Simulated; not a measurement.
# C₂H₆MgS₂: one molecule under many settings

Aim: run C₂H₆MgS₂ under a spread of inputs, and see what each costs and gives.

The runs use an electronic-structure code, Gaussian basis; the settings change from run to run.

## Step 1: The molecule

An earlier PBE0-D4 in a triple-zeta def2 set relaxation fixed the geometry.

SMILES `C[S][Mg][S]C`, 11 atoms, charge 0, spin multiplicity 1.

Atoms are counted from 1 here; the program's logs count them from 0.

Bond lengths: C1–S2 1.827 Å, C1–H6 1.090 Å, C1–H7 1.090 Å, C1–H8 1.090 Å, S2–Mg3 2.285 Å, Mg3–S4 2.285 Å, S4–C5 1.827 Å, C5–H9 1.090 Å, C5–H10 1.090 Å, C5–H11 1.090 Å. Angles: S2–C1–H6 111.9°, S2–C1–H7 106.9°, S2–C1–H8 112.0°, H6–C1–H7 108.1°, H6–C1–H8 109.6°, H7–C1–H8 108.1°, C1–S2–Mg3 103.5°, S2–Mg3–S4 179.6°, Mg3–S4–C5 103.5°, S4–C5–H9 112.0°, S4–C5–H10 106.9°, S4–C5–H11 111.9°, H9–C5–H10 108.1°, H9–C5–H11 109.6°, H10–C5–H11 108.1°.

## Step 2: wPBEh/def2-TZVP

Set apart from the defaults: atoms shaken by 0.03 Å.

Input file in.yaml:

```yaml
crystal:
  periodic: [false, false, false]
  atoms:
    - {symbol: C, position_ang: [-0.628699, -1.395724, 2.573809]}
    - {symbol: S, position_ang: [-0.341569, -2.286840, 1.031798]}
    - {symbol: Mg, position_ang: [0.726184, -0.694672, -0.249236]}
    - {symbol: S, position_ang: [1.794619, 0.862969, -1.527788]}
    - {symbol: C, position_ang: [0.403827, 1.567521, -2.453758]}
    - {symbol: H, position_ang: [0.311569, -1.084196, 3.075433]}
    - {symbol: H, position_ang: [-1.171797, -2.095602, 3.292538]}
    - {symbol: H, position_ang: [-1.294878, -0.526320, 2.450233]}
    - {symbol: H, position_ang: [-0.372418, 2.123752, -1.839140]}
    - {symbol: H, position_ang: [0.836606, 2.451140, -3.052914]}
    - {symbol: H, position_ang: [-0.139500, 0.863403, -3.145310]}
basis:
  gaussian: {orbitals: def2-TZVP}
hamiltonian: {xc: {name: wPBEh}}
```

Command:

```
$ dft run in.yaml --threads 4 --pin off --events-out ev --progress --plain --max-ram 10444MiB
```

Output:

```text
Functional definition: wPBEh
  name "wPBEh"
  cite "Heyd, Scuseria & Ernzerhof, J. Chem. Phys. 118, 8207 (2003) doi:10.1063/1.1564060"
  cite "Krukau, Vydrov, Izmaylov & Scuseria, J. Chem. Phys. 125, 224106 (2006) doi:10.1063/1.2404663"
  cite "Heyd & Scuseria, J. Chem. Phys. 120, 7274 (2004) doi:10.1063/1.1668634"
  cite "Ernzerhof & Perdew, J. Chem. Phys. 109, 3313 (1998) doi:10.1063/1.476928"
  cite "Perdew, Burke & Ernzerhof, Phys. Rev. Lett. 77, 3865 (1996) doi:10.1103/PhysRevLett.77.3865"
  parent pbe
  parameter a = 0.25
  parameter omega = 0.11/bohr
  exchange = wpbe_x - a*pbe_x_sr(omega) + a*exact_x_sr(omega)
  correlation = pbe_c
1454 factors; their error is unknown
113 factors; integrals over basis functions are off by at most 6.7e-7 eV
mean field evaluation 1: about -29269.1873 eV, gradient 6.1e1 eV
mean field evaluation 2: about -29258.1412 eV, gradient 8.5e1 eV
mean field evaluation 4: about -29278.6909 eV, gradient 2.8e0 eV
mean field evaluation 8: about -29278.7167 eV, gradient 5.6e-2 eV
mean field evaluation 16: about -29278.7729 eV, gradient 1.7e-4 eV
mean field -29278.77286035 eV, -1075.9750567528 hartree, gradient 4.7e-5 eV, S^2 0.000000; 0 other end points of the search recorded, 0 dependent functions left out
reference -29278.77290986 eV, -1075.9750585724 hartree; 31, 31 occupied and 173, 173 virtual orbitals, 1454 factors
Total energy: -29278.77290986 eV, -1075.9750585724 hartree
```

Run time: 1.4 s. Hardware: 4 threads of Intel Xeon 6975P-C, shared host.

## Step 3: HF/aug-cc-pVTZ

Options: charge +1, multiplicity 2.

Input file in.yaml:

```yaml
crystal:
  periodic: [false, false, false]
  atoms:
    - {symbol: C, position_ang: [-0.637097, -1.389058, 2.593224]}
    - {symbol: S, position_ang: [-0.324346, -2.266583, 1.021127]}
    - {symbol: Mg, position_ang: [0.718695, -0.695988, -0.269430]}
    - {symbol: S, position_ang: [1.751284, 0.886255, -1.554100]}
    - {symbol: C, position_ang: [0.374014, 1.645035, -2.484989]}
    - {symbol: H, position_ang: [0.288706, -1.079799, 3.077685]}
    - {symbol: H, position_ang: [-1.146638, -2.091833, 3.252334]}
    - {symbol: H, position_ang: [-1.284336, -0.523184, 2.455645]}
    - {symbol: H, position_ang: [-0.356259, 2.112530, -1.824838]}
    - {symbol: H, position_ang: [0.807536, 2.421597, -3.115089]}
    - {symbol: H, position_ang: [-0.126357, 0.924027, -3.130968]}
basis:
  gaussian: {orbitals: aug-cc-pVTZ}
total_charge: 1
magnetization: {spin_polarized: true, initial_magnetization: 1}
hamiltonian: {xc: {name: HF}}
output: {forces: true}
```

Launched as before.

Output:

```text
Functional definition: HF
  name "HF"
  cite "Fock, Z. Phys. 61, 126 (1930) doi:10.1007/BF01340294"
  parent pbe
  exchange = exact_x
  correlation = 0
2199 factors; their error is unknown
mean field evaluation 1: about -29212.6628 eV, gradient 2.9e1 eV
mean field evaluation 2: about -29216.3710 eV, gradient 1.4e1 eV
mean field evaluation 4: about -29217.8445 eV, gradient 1.8e0 eV
mean field evaluation 8: about -29218.0083 eV, gradient 1.7e-1 eV
mean field evaluation 16: about -29218.7211 eV, gradient 1.6e-5 eV
mean field evaluation 32: about -29217.8750 eV, gradient 1.5e0 eV
mean field evaluation 64: about -29218.7212 eV, gradient 1.5e-5 eV
mean field evaluation 96: about -29218.7164 eV, gradient 6.1e-1 eV
mean field evaluation 128: about -29217.2884 eV, gradient 4.4e-1 eV
mean field -29218.72122081 eV, -1073.7681997042 hartree, gradient 1.5e-5 eV, S^2 0.764229; 5 other end points of the search recorded, 0 dependent functions left out
the calculation of the forces begins
reference -29218.72122081 eV, -1073.7681997042 hartree; 31, 30 occupied and 349, 350 virtual orbitals, 2199 factors
Total energy: -29218.72122081 eV, -1073.7681997042 hartree
Atom 0 at    -0.637097    -1.389058     2.593224 Å, force    -0.484768    -0.199046     1.040109 eV/Å
Atom 1 at    -0.324346    -2.266583     1.021127 Å, force    -0.816685    -0.993597     1.245403 eV/Å
Atom 2 at     0.718695    -0.695988    -0.269430 Å, force     1.162861     1.553963    -1.426931 eV/Å
Atom 3 at     1.751284     0.886255    -1.554100 Å, force    -0.088304    -0.422946     0.417820 eV/Å
Atom 4 at     0.374014     1.645035    -2.484989 Å, force    -0.539517     0.373144    -0.440963 eV/Å
Atom 5 at     0.288706    -1.079799     3.077685 Å, force    -0.077825    -0.101341    -0.449467 eV/Å
Atom 6 at    -1.146638    -2.091833     3.252334 Å, force     0.203763     0.212124    -0.319674 eV/Å
Atom 7 at    -1.284336    -0.523184     2.455645 Å, force     0.269519    -0.225213    -0.313137 eV/Å
Atom 8 at    -0.356259     2.112530    -1.824838 Å, force     0.282235    -0.139843    -0.213443 eV/Å
Atom 9 at     0.807536     2.421597    -3.115089 Å, force    -0.120980    -0.294920     0.248788 eV/Å
Atom 10 at    -0.126357     0.924027    -3.130968 Å, force     0.209700     0.237675     0.211497 eV/Å
Dipole moment:    -0.856465    -0.959114     1.188323 e Å
```

Run time: 50 s. Hardware: 4 threads of Intel Xeon 6975P-C, shared host; peak memory 2.8 GiB.

Largest force 2.409 eV/Å, ⟨S²⟩ 0.764.

## Step 4: B3LYP/6-31G*

Options: D3(BJ) with three-body dispersion.

in.yaml, as its differences from that of step 3:

```diff
@@ -15,6 +15,4 @@
 basis:
-  gaussian: {orbitals: aug-cc-pVTZ}
-total_charge: 1
-magnetization: {spin_polarized: true, initial_magnetization: 1}
-hamiltonian: {xc: {name: HF}}
+  gaussian: {orbitals: "6-31G*"}
+hamiltonian: {xc: {name: B3LYP}, dispersion: d3bjatm}
 output: {forces: true}
```

The command is unchanged.

Output:

```text
Functional definition: B3LYP
  name "B3LYP"
  cite "Stephens, Devlin, Chabalowski & Frisch, J. Phys. Chem. 98, 11623 (1994) doi:10.1021/j100096a001"
  cite "Becke, Phys. Rev. A 38, 3098 (1988) doi:10.1103/PhysRevA.38.3098"
  cite "Lee, Yang & Parr, Phys. Rev. B 37, 785 (1988) doi:10.1103/PhysRevB.37.785"
  cite "Vosko, Wilk & Nusair, Can. J. Phys. 58, 1200 (1980) doi:10.1139/p80-159"
  parameter a0 = 0.2
  parameter ax = 0.72
  parameter ac = 0.81
  exchange = (1 - a0 - ax)*slater_x + ax*b88_x + a0*exact_x
  correlation = (1 - ac)*vwn_rpa_c + ac*lyp_c
953 factors; integrals over basis functions are off by at most 6.4e-4 eV
mean field evaluation 1: about -29282.5214 eV, gradient 5.0e1 eV
mean field evaluation 2: about -29277.2278 eV, gradient 6.5e1 eV
mean field evaluation 4: about -29289.1513 eV, gradient 1.2e0 eV
mean field evaluation 8: about -29289.3668 eV, gradient 4.1e-2 eV
mean field evaluation 16: about -29289.3668 eV, gradient 4.7e-5 eV
mean field -29289.36678470 eV, -1076.3643762918 hartree, gradient 4.7e-5 eV, S^2 0.000000; 0 other end points of the search recorded, 0 dependent functions left out
the calculation of the forces begins
reference -29289.36706146 eV, -1076.3643864625 hartree; 31, 31 occupied and 68, 68 virtual orbitals, 953 factors
Total energy: -29289.82746538 eV, -1076.3813059946 hartree
Atom 0 at    -0.637097    -1.389058     2.593224 Å, force    -0.065339     0.158533     0.304453 eV/Å
Atom 1 at    -0.324346    -2.266583     1.021127 Å, force     0.017160    -0.383211    -0.380048 eV/Å
Atom 2 at     0.718695    -0.695988    -0.269430 Å, force     0.008640    -0.007890    -0.001833 eV/Å
Atom 3 at     1.751284     0.886255    -1.554100 Å, force     0.494394    -0.113257     0.186620 eV/Å
Atom 4 at     0.374014     1.645035    -2.484989 Å, force    -0.256373     0.153484    -0.183985 eV/Å
Atom 5 at     0.288706    -1.079799     3.077685 Å, force     0.072667     0.048484     0.075296 eV/Å
Atom 6 at    -1.146638    -2.091833     3.252334 Å, force    -0.047807    -0.040476     0.085721 eV/Å
Atom 7 at    -1.284336    -0.523184     2.455645 Å, force    -0.060466     0.096289     0.022308 eV/Å
Atom 8 at    -0.356259     2.112530    -1.824838 Å, force    -0.094691     0.054534     0.035964 eV/Å
Atom 9 at     0.807536     2.421597    -3.115089 Å, force     0.007011     0.078315    -0.070315 eV/Å
Atom 10 at    -0.126357     0.924027    -3.130968 Å, force    -0.075195    -0.044806    -0.074182 eV/Å
Dipole moment:    -0.259325     0.250562     0.097641 e Å
```

It took 1.1 s on 4 threads of Intel Xeon 6975P-C, shared host.

Largest force 0.540 eV/Å, dipole 1.79 D.

## Step 5: rPW86-PBE/def2-mTZVP

Options: charge -1, multiplicity 2, the search for lower states set to full.

in.yaml, as its differences from that of step 4:

```diff
@@ -15,4 +15,7 @@
 basis:
-  gaussian: {orbitals: "6-31G*"}
-hamiltonian: {xc: {name: B3LYP}, dispersion: d3bjatm}
+  gaussian: {orbitals: def2-mTZVP}
+total_charge: -1
+magnetization: {spin_polarized: true, initial_magnetization: 1}
+hamiltonian: {xc: {name: rPW86-PBE}}
+scf: {lower_state_search: full}
 output: {forces: true}
```

The command is unchanged.

Output:

```text
Functional definition: rPW86-PBE
  name "rPW86-PBE"
  cite "Murray, Lee & Langreth, J. Chem. Theory Comput. 5, 2754 (2009) doi:10.1021/ct900365q"
  cite "Perdew, Burke & Ernzerhof, Phys. Rev. Lett. 77, 3865 (1996) doi:10.1103/PhysRevLett.77.3865"
  parent pbe
  exchange = rpw86_x
  correlation = pbe_c
1269 factors; their error is unknown
mean field evaluation 1: about -29311.0081 eV, gradient 4.5e1 eV
mean field evaluation 2: about -29292.0094 eV, gradient 7.0e1 eV
mean field evaluation 4: about -29320.7904 eV, gradient 3.1e0 eV
mean field evaluation 8: about -29320.8535 eV, gradient 5.9e-2 eV
mean field evaluation 16: about -29320.7598 eV, gradient 4.1e-4 eV
mean field -29320.75984729 eV, -1077.5180500629 hartree, gradient 4.8e-5 eV, S^2 0.750646; 0 other end points of the search recorded, 0 dependent functions left out
the calculation of the forces begins
reference -29320.75999663 eV, -1077.5180555513 hartree; 32, 31 occupied and 82, 83 virtual orbitals, 1269 factors
Total energy: -29320.75999663 eV, -1077.5180555513 hartree
Atom 0 at    -0.637097    -1.389058     2.593224 Å, force    -0.142439    -0.054711     0.323455 eV/Å
Atom 1 at    -0.324346    -2.266583     1.021127 Å, force    -0.535545    -1.346030     0.183619 eV/Å
Atom 2 at     0.718695    -0.695988    -0.269430 Å, force     0.013412    -0.015759    -0.007483 eV/Å
Atom 3 at     1.751284     0.886255    -1.554100 Å, force     1.208261     0.697281    -0.435678 eV/Å
Atom 4 at     0.374014     1.645035    -2.484989 Å, force    -0.062049     0.252840    -0.246761 eV/Å
Atom 5 at     0.288706    -1.079799     3.077685 Å, force     0.170467     0.160196     0.122300 eV/Å
Atom 6 at    -1.146638    -2.091833     3.252334 Å, force    -0.103259    -0.052177     0.214726 eV/Å
Atom 7 at    -1.284336    -0.523184     2.455645 Å, force    -0.083588     0.254360     0.016707 eV/Å
Atom 8 at    -0.356259     2.112530    -1.824838 Å, force    -0.238805     0.058202     0.104950 eV/Å
Atom 9 at     0.807536     2.421597    -3.115089 Å, force    -0.026331     0.176621    -0.165216 eV/Å
Atom 10 at    -0.126357     0.924027    -3.130968 Å, force    -0.200124    -0.130823    -0.110621 eV/Å
Dipole moment:    -0.389042     0.376984     0.148223 e Å
```

Wall time 3.5 s (4 threads of Intel Xeon 6975P-C, shared host).

Largest force 1.461 eV/Å, ⟨S²⟩ 0.751.

## Step 6: B2GP-PLYP/ANO-RCC-VTZP

Options: multiplicity 3.

in.yaml, as its differences from that of step 5:

```diff
@@ -15,7 +15,4 @@
 basis:
-  gaussian: {orbitals: def2-mTZVP}
-total_charge: -1
-magnetization: {spin_polarized: true, initial_magnetization: 1}
-hamiltonian: {xc: {name: rPW86-PBE}}
-scf: {lower_state_search: full}
-output: {forces: true}
+  gaussian: {orbitals: ANO-RCC-VTZP}
+magnetization: {spin_polarized: true, initial_magnetization: 2}
+hamiltonian: {xc: {name: B2GP-PLYP}}
```

Launched as before.

Output:

```text
Functional definition: B2GP-PLYP
  name "B2GP-PLYP"
  cite "Karton, Tarnopolsky, Lamère, Schatz & Martin, J. Phys. Chem. A 112, 12868 (2008) doi:10.1021/jp801805p"
  cite "Becke, Phys. Rev. A 38, 3098 (1988) doi:10.1103/PhysRevA.38.3098"
  cite "Lee, Yang & Parr, Phys. Rev. B 37, 785 (1988) doi:10.1103/PhysRevB.37.785"
  parameter a = 0.65
  parameter c = 0.36
  exchange = (1 - a)*b88_x + a*exact_x
  correlation = (1 - c)*lyp_c + c*(mp2_os + mp2_ss)
1479 factors; integrals over basis functions are off by at most 1.0e-3 eV
mean field evaluation 1: about -29326.8351 eV, gradient 2.8e1 eV
mean field evaluation 2: about -29326.9510 eV, gradient 2.7e1 eV
mean field evaluation 4: about -29330.7954 eV, gradient 4.9e0 eV
mean field evaluation 8: about -29330.9968 eV, gradient 1.1e0 eV
mean field evaluation 16: about -29331.2288 eV, gradient 2.1e-2 eV
mean field evaluation 32: about -29331.1453 eV, gradient 8.8e-1 eV
mean field -29331.22880573 eV, -1077.9027771898 hartree, gradient 4.2e-6 eV, S^2 2.010771; 6 other end points of the search recorded, 0 dependent functions left out
13 core orbitals not correlated: weight in the atoms' cores, before any rotation towards them, 1.000 or more for the frozen orbitals, at most 0.000 for the correlated occupied ones
reference -29331.22897034 eV, -1077.9027832391 hartree; 19, 17 occupied and 214, 216 virtual orbitals, 1479 factors
second order -29.79634132 eV of doubles, -0.00000000 eV of singles
Total energy: -29341.95565322 eV, -1078.2969815640 hartree
Relativity: scalar
```

Run time: 27 s. Hardware: 4 threads of Intel Xeon 6975P-C, shared host; peak memory 1.1 GiB.

⟨S²⟩ 2.011.

## Step 7: wB97M-V/aug-cc-pVDZ

Options: multiplicity 3.

in.yaml, as its differences from that of step 6:

```diff
@@ -15,4 +15,5 @@
 basis:
-  gaussian: {orbitals: ANO-RCC-VTZP}
+  gaussian: {orbitals: aug-cc-pVDZ}
 magnetization: {spin_polarized: true, initial_magnetization: 2}
-hamiltonian: {xc: {name: B2GP-PLYP}}
+hamiltonian: {xc: {name: wB97M-V}}
+output: {forces: true}
```

Launched as before.

Output:

```text
Functional definition: wB97M-V
  name "wB97M-V"
  cite "Mardirossian & Head-Gordon, J. Chem. Phys. 144, 214110 (2016) doi:10.1063/1.4952647"
  cite "Becke, J. Chem. Phys. 107, 8554 (1997) doi:10.1063/1.475007"
  cite "Vydrov & Van Voorhis, J. Chem. Phys. 133, 244103 (2010) doi:10.1063/1.3521275"
  # Of w^i u^j: cxij and so on, Table III.
  parameter omega = 0.3/bohr
  parameter cx = 0.15
  parameter cx01 = 1.007
  parameter cx10 = 0.259
  parameter css00 = 0.443
  parameter css04 = -1.437
  parameter css10 = -4.535
  parameter css20 = -3.390
  parameter css43 = 4.278
  parameter cos00 = 1.000
  parameter cos10 = 1.358
  parameter cos20 = 2.924
  parameter cos21 = -8.812
  parameter cos60 = -1.390
  parameter cos61 = 9.142
  parameter b = 6.0
  parameter c = 0.01
  gx(w, u) = 1 - cx + cx01*u + cx10*w
  gss(w, u) = css00 + css04*u^4 + css10*w + css20*w^2 + css43*w^4*u^3
  gos(w, u) = cos00 + cos10*w + (cos20 + cos21*u)*w^2 + (cos60 + cos61*u)*w^6
  exchange = spin_sum(e_x_unif_sr(omega)*gx(b97_w, b97_u_x)) + cx*exact_x_sr(omega) + exact_x_lr(omega)
  correlation = spin_sum(e_c_pw_mod_same_spin*gss(b97_w, b97_u_same))
      + integral(e_c_pw_mod_opposite_spin*gos(b97_w_opposite, b97_u_opposite)) + vv10(b, c)
1801 factors; integrals over basis functions are off by at most 8.9e-4 eV
752 factors; integrals over basis functions are off by at most 2.3e-5 eV
mean field evaluation 1: about -29277.5300 eV, gradient 3.0e1 eV
mean field evaluation 2: about -29279.1463 eV, gradient 2.4e1 eV
mean field evaluation 4: about -29282.1548 eV, gradient 1.9e0 eV
mean field evaluation 8: about -29282.2096 eV, gradient 2.4e-1 eV
mean field evaluation 16: about -29282.3196 eV, gradient 1.7e-1 eV
mean field evaluation 32: about -29282.1829 eV, gradient 9.1e-1 eV
mean field -29282.31997855 eV, -1076.1054109425 hartree, gradient 1.8e-5 eV, S^2 2.003207; 6 other end points of the search recorded, 0 dependent functions left out
the calculation of the forces begins
reference -29282.32008636 eV, -1076.1054149042 hartree; 32, 30 occupied and 149, 151 virtual orbitals, 1801 factors
Total energy: -29282.32008636 eV, -1076.1054149042 hartree
Atom 0 at    -0.637097    -1.389058     2.593224 Å, force    -0.041297    -0.046682     0.074461 eV/Å
Atom 1 at    -0.324346    -2.266583     1.021127 Å, force    -0.292741    -0.696521     0.124706 eV/Å
Atom 2 at     0.718695    -0.695988    -0.269430 Å, force    -1.015563    -1.540963     1.250749 eV/Å
Atom 3 at     1.751284     0.886255    -1.554100 Å, force     0.982171     2.112991    -1.788166 eV/Å
Atom 4 at     0.374014     1.645035    -2.484989 Å, force     0.640682     0.466668    -0.314765 eV/Å
Atom 5 at     0.288706    -1.079799     3.077685 Å, force     0.163400     0.078330     0.102225 eV/Å
Atom 6 at    -1.146638    -2.091833     3.252334 Å, force    -0.090148    -0.069450     0.164774 eV/Å
Atom 7 at    -1.284336    -0.523184     2.455645 Å, force    -0.112097     0.176527    -0.007592 eV/Å
Atom 8 at    -0.356259     2.112530    -1.824838 Å, force    -0.165768    -0.154966     0.383323 eV/Å
Atom 9 at     0.807536     2.421597    -3.115089 Å, force     0.048966     0.093719    -0.077561 eV/Å
Atom 10 at    -0.126357     0.924027    -3.130968 Å, force    -0.117605    -0.419653     0.087848 eV/Å
Dipole moment:     0.225648     1.228128    -0.816124 e Å
```

Run time: 25 s. Hardware: 4 threads of Intel Xeon 6975P-C, shared host; peak memory 1.3 GiB.

Largest force 2.937 eV/Å, dipole 7.17 D, ⟨S²⟩ 2.003.

## Step 8: r2SCANh/def2-SVPD

Options: atoms shaken by 0.15 Å.

Input file in.yaml:

```yaml
crystal:
  periodic: [false, false, false]
  atoms:
    - {symbol: C, position_ang: [-0.766799, -1.327742, 2.653457]}
    - {symbol: S, position_ang: [-0.280149, -2.529945, 0.855551]}
    - {symbol: Mg, position_ang: [0.746284, -0.778671, -0.181212]}
    - {symbol: S, position_ang: [1.644186, 0.950158, -1.565771]}
    - {symbol: C, position_ang: [0.306610, 1.679807, -2.326503]}
    - {symbol: H, position_ang: [0.319869, -1.006300, 3.218171]}
    - {symbol: H, position_ang: [-1.343916, -2.069200, 3.238547]}
    - {symbol: H, position_ang: [-1.339651, -0.701976, 2.122960]}
    - {symbol: H, position_ang: [-0.411826, 2.162123, -1.753249]}
    - {symbol: H, position_ang: [0.422427, 2.097590, -2.905935]}
    - {symbol: H, position_ang: [0.005287, 0.962953, -3.032377]}
basis:
  gaussian: {orbitals: def2-SVPD}
hamiltonian: {xc: {name: r2SCANh}}
output: {forces: true}
```

The command is unchanged.

Output:

```text
Functional definition: r2SCANh
  name "r2SCANh"
  cite "Bursch, Neugebauer, Ehlert & Grimme, J. Chem. Phys. 156, 134105 (2022) doi:10.1063/5.0086040"
  cite "Furness, Kaplan, Ning, Perdew & Sun, J. Phys. Chem. Lett. 11, 8208 (2020) doi:10.1021/acs.jpclett.0c02405"
  cite "Furness, Kaplan, Ning, Perdew & Sun, J. Phys. Chem. Lett. 11, 9248 (2020) doi:10.1021/acs.jpclett.0c03077"
  parent r2scan
  parameter a = 0.1
  parameter k0 = 0.174
  parameter k1 = 0.065
  parameter a1 = 4.9479
  exchange = (1 - a)*r2scan_x(k0 = k0, k1 = k1, a1 = a1) + a*exact_x
  correlation = r2scan_c
1525 factors; integrals over basis functions are off by at most 8.0e-4 eV
mean field evaluation 1: about -29257.1978 eV, gradient 6.4e1 eV
mean field evaluation 2: about -29246.9027 eV, gradient 8.4e1 eV
mean field evaluation 4: about -29267.4830 eV, gradient 8.0e0 eV
mean field evaluation 8: about -29267.7087 eV, gradient 4.5e-1 eV
mean field evaluation 16: about -29267.7093 eV, gradient 3.8e-5 eV
mean field -29267.70930138 eV, -1075.5684784598 hartree, gradient 3.8e-5 eV, S^2 0.000000; 0 other end points of the search recorded, 0 dependent functions left out
the calculation of the forces begins
reference -29267.70932609 eV, -1075.5684793679 hartree; 31, 31 occupied and 132, 132 virtual orbitals, 1525 factors
Total energy: -29267.70932609 eV, -1075.5684793679 hartree
Atom 0 at    -0.766799    -1.327742     2.653457 Å, force     5.554868    -4.144146     1.431961 eV/Å
Atom 1 at    -0.280149    -2.529945     0.855551 Å, force    -0.402765     0.989360     2.239234 eV/Å
Atom 2 at     0.746284    -0.778671    -0.181212 Å, force     0.287675     0.589855    -0.645497 eV/Å
Atom 3 at     1.644186     0.950158    -1.565771 Å, force     2.610146    -1.087331     2.046827 eV/Å
Atom 4 at     0.306610     1.679807    -2.326503 Å, force    -7.653167   -23.466301    29.217380 eV/Å
Atom 5 at     0.319869    -1.006300     3.218171 Å, force    -3.466237    -0.669755    -1.837298 eV/Å
Atom 6 at    -1.343916    -2.069200     3.238547 Å, force     0.382837     0.417325    -0.192988 eV/Å
Atom 7 at    -1.339651    -0.701976     2.122960 Å, force    -2.171959     3.282416    -1.445400 eV/Å
Atom 8 at    -0.411826     2.162123    -1.753249 Å, force    -1.792516     0.363121     1.374695 eV/Å
Atom 9 at     0.422427     2.097590    -2.905935 Å, force     8.979378    25.939073   -31.988995 eV/Å
Atom 10 at     0.005287     0.962953    -3.032377 Å, force    -2.328260    -2.213616    -0.199919 eV/Å
Dipole moment:    -0.280863     0.238930     0.309459 e Å
```

It took 2.5 s on 4 threads of Intel Xeon 6975P-C, shared host.

Largest force 42.152 eV/Å, dipole 2.31 D.

(Part 1 of 2 ends here.)
